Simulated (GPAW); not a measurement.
# BiTe (Fm-3m) in GPAW: a series of runs, part 2 of 2

GPAW 26.7.0. Earlier steps stand in the parts before.

**4. Relaxation of the atoms, PBE+D4 (atoms moved at random, drawn with an rms of 0.15 Å)**

Contents of run.py:

```python
from ase.calculators.mixing import SumCalculator
from ase.io import read, write
from ase.optimize import FIRE
from dftd4.ase import DFTD4
from gpaw import GPAW, PW

atoms = read('BiTe.xyz')

calc = GPAW(mode=PW(600),
            xc='PBE',
            kpts={'size': (4, 4, 4), 'gamma': True},
            occupations={'name': 'fermi-dirac', 'width': 0.05},
            nbands=20,
            convergence={'density': 1e-06, 'energy': 1e-06, 'eigenstates': 1e-10},
            maxiter=150,
            txt='gpaw.txt')
atoms.calc = SumCalculator([calc, DFTD4(method='pbe')])
opt = FIRE(atoms, trajectory='relax.traj', logfile='-')
done = opt.run(fmax=0.02, steps=100)
calc.write('gs.gpw')
write('result.traj', atoms)
print('Converged:', done)
print('Cell:', atoms.cell.cellpar().round(4))
print('Volume:', round(atoms.get_volume(), 4))
print(atoms.get_scaled_positions().round(5))
```

Contents of BiTe.xyz:

```xyz
2
Lattice="0.0000000000 3.2350000000 3.2350000000 3.2350000000 0.0000000000 3.2350000000 3.2350000000 3.2350000000 0.0000000000" Properties=species:S:1:pos:R:3 pbc="T T T"
Bi     0.0691966500      0.0749937700     -0.0120924300
Te     3.3808887950      3.2675182200      3.2948830850
```

Potentials or basis: GPAW PAW data sets (gpaw-data 1.2.1), pw.

The run is started by

```sh
> OMP_NUM_THREADS=1 python run.py
```

The run converged. Its results:

* Free energy: -9.0461 eV
* Energy gained by relaxing: 11.4 meV/atom
* Ionic steps: 16
* Largest force after relaxing: 0.014 eV/Å
* Band gap on the k mesh: none (metal or under the smearing width)
* Dispersion energy per atom: -0.494 eV

Forces on the atoms (eV/Å):
```
Bi  -0.010  0.005 -0.009
Te   0.010 -0.005  0.009
```

The path:
```
step  energy change (eV)  largest force (eV/Å)
   1              0.0000                0.3858
   2             -0.0029                0.3607
   3             -0.0081                0.3114
   4             -0.0141                0.2404
   5             -0.0194                0.1515
   6             -0.0225                0.0511
   7             -0.0224                0.0534
   8             -0.0224                0.0525
   9             -0.0225                0.0507
  10             -0.0225                0.0479
  11             -0.0225                0.0444
  12             -0.0226                0.0401
  13             -0.0227                0.0350
  14             -0.0227                0.0294
  15             -0.0228                0.0226
  16             -0.0228                0.0145
```

Final structure:
```
Bi Te
1.0
     0.00000    3.23500    3.23500
     3.23500    0.00000    3.23500
     3.23500    3.23500    0.00000
Bi Te
1 1
Cartesian
  0.1089 0.0530 0.0252
  3.3411 3.2895 3.2576
```

Levels at points of the mesh, in eV from the Fermi level:
| k point | band 7 | band 8 | band 9 | band 10 | band 11 | band 12 | band 13 | band 14 |
| --- | --- | --- | --- | --- | --- | --- | --- | --- |
| (0.00, 0.00, 0.00) | -7.98 | -2.53 | -2.53 | -2.53 | 2.18 | 2.18 | 2.18 | 4.71 |
| (0.00, 0.00, 0.50) | -11.08 | -1.91 | -1.91 | -1.53 | -0.79 | -0.60 | -0.60 | 7.35 |
| (0.00, 0.50, 0.00) | -11.08 | -1.91 | -1.91 | -1.53 | -0.79 | -0.60 | -0.60 | 7.35 |
| (0.00, 0.50, 0.50) | -9.81 | -5.63 | -3.99 | -3.99 | 2.28 | 3.61 | 3.61 | 4.98 |
| (0.50, 0.00, 0.00) | -11.08 | -1.91 | -1.91 | -1.53 | -0.79 | -0.60 | -0.60 | 7.35 |
| (0.50, 0.00, 0.50) | -9.81 | -5.63 | -3.99 | -3.99 | 2.28 | 3.61 | 3.61 | 4.98 |
| (0.50, 0.50, 0.00) | -9.81 | -5.63 | -3.99 | -3.99 | 2.28 | 3.61 | 3.61 | 4.98 |
| (0.50, 0.50, 0.50) | -11.08 | -1.91 | -1.91 | -1.53 | -0.79 | -0.60 | -0.60 | 7.35 |

Caveat: the k mesh is coarse (spacing up to 0.42 Å⁻¹), so the values aren't converged; the real-space grid changes only in steps as the cell moves; spin-orbit coupling is left out, which moves the levels of the heavy elements; pairwise dispersion overbinds metals, which lowers pressure and volume.

**5. Single point, PBE**

Contents of run.py:

```python
from ase.io import read
from gpaw import PW
from gpaw.dft import DFT

atoms = read('POSCAR')

dft = DFT(atoms,
          mode=PW(600),
          xc='PBE',
          kpts={'size': (7, 7, 7), 'gamma': True},
          occupations={'name': 'fermi-dirac', 'width': 0.05},
          nbands=20,
          convergence={'density': 1e-05, 'energy': 1e-05},
          maxiter=150,
          txt='gpaw.txt')
print(f'Energy: {dft.calculate_energy():.6f} eV')
print('Forces (eV/A):')
print(dft.calculate_forces().round(4))
print('Stress (eV/A^3):', dft.calculate_stress().round(6))
dft.write_gpw_file('gs.gpw')
```

Contents of POSCAR:

```
BiTe
1.0
    0.0000000000      3.2350000000      3.2350000000
    3.2350000000      0.0000000000      3.2350000000
    3.2350000000      3.2350000000      0.0000000000
Bi Te
1 1
Direct
    0.0000000000      0.0000000000      0.0000000000
    0.5000000000      0.5000000000      0.5000000000
```

The run is started by

```sh
> OMP_NUM_THREADS=1 python run.py
```

It converged, with:

| Quantity | Value |
| --- | --- |
| Free energy | -8.0055 eV |
| Pressure | 0.7 GPa |
| Band gap on the k mesh | none (metal or under the smearing width) |

Levels at points of the mesh, in eV from the Fermi level:
```tsv
k point	band 6	band 7	band 8	band 9	band 10	band 11	band 12	band 13	band 14	band 15
(0.00, 0.00, 0.00)	-13.50	-8.05	-2.59	-2.59	-2.59	2.11	2.11	2.11	4.65	4.65
```

Caveat: spin-orbit coupling is left out, which moves the levels of the heavy elements.

**6. Summary**

| task | level | potentials or basis | cell | k mesh | smearing | maxiter | optimizer | fmax | max steps | data set | other keys | mesh quality | gap on the mesh (eV) | pressure (GPa) |
| --- | --- | --- | --- | --- | --- | --- | --- | --- | --- | --- | --- | --- | --- | --- |
| relaxation of cell and atoms | rSCAN+D3(BJ) | GPAW PAW data sets (gpaw-data 1.2.1), pw | relaxed | 5 × 5 × 5 | fermi-dirac 0.05 eV | 150 | BFGS | 0.05 eV/Å | 100 | - | - | not flagged | none | 0.0 |
| electron localisation function | vdW-DF2 | GPAW PAW data sets (gpaw-data 1.2.1), other valence, pw | cell strained at random at fixed volume | 6 × 6 × 6 | gaussian 0.05 eV | 80 | - | - | - | Te 16 | several, not listed | not flagged | none | - |
| relaxation of the atoms | PBE+D4 | GPAW PAW data sets (gpaw-data 1.2.1), pw | atoms relaxed from: atoms moved at random, drawn with an rms of 0.15 Å | 4 × 4 × 4 | fermi-dirac 0.05 eV | 150 | FIRE | 0.02 eV/Å | 100 | - | - | coarse | none | - |
| single point | PBE | GPAW PAW data sets (gpaw-data 1.2.1), pw | as given | 7 × 7 × 7 | fermi-dirac 0.05 eV | 150 | - | - | - | - | - | not flagged | none | 0.7 |

Alike in all rows: no spin polarisation; cutoff (eV) 600.

Caveats: some runs use coarse meshes; spin-orbit coupling is left out, which moves the levels of the heavy elements; the real-space grid changes only in steps as the cell moves (some runs); the PAW data sets were made with another functional, which shifts forces and pressure a little (some runs); pairwise dispersion overbinds metals, which lowers pressure and volume (some runs).

Absolute energies hang on the potentials; compare differences alone.
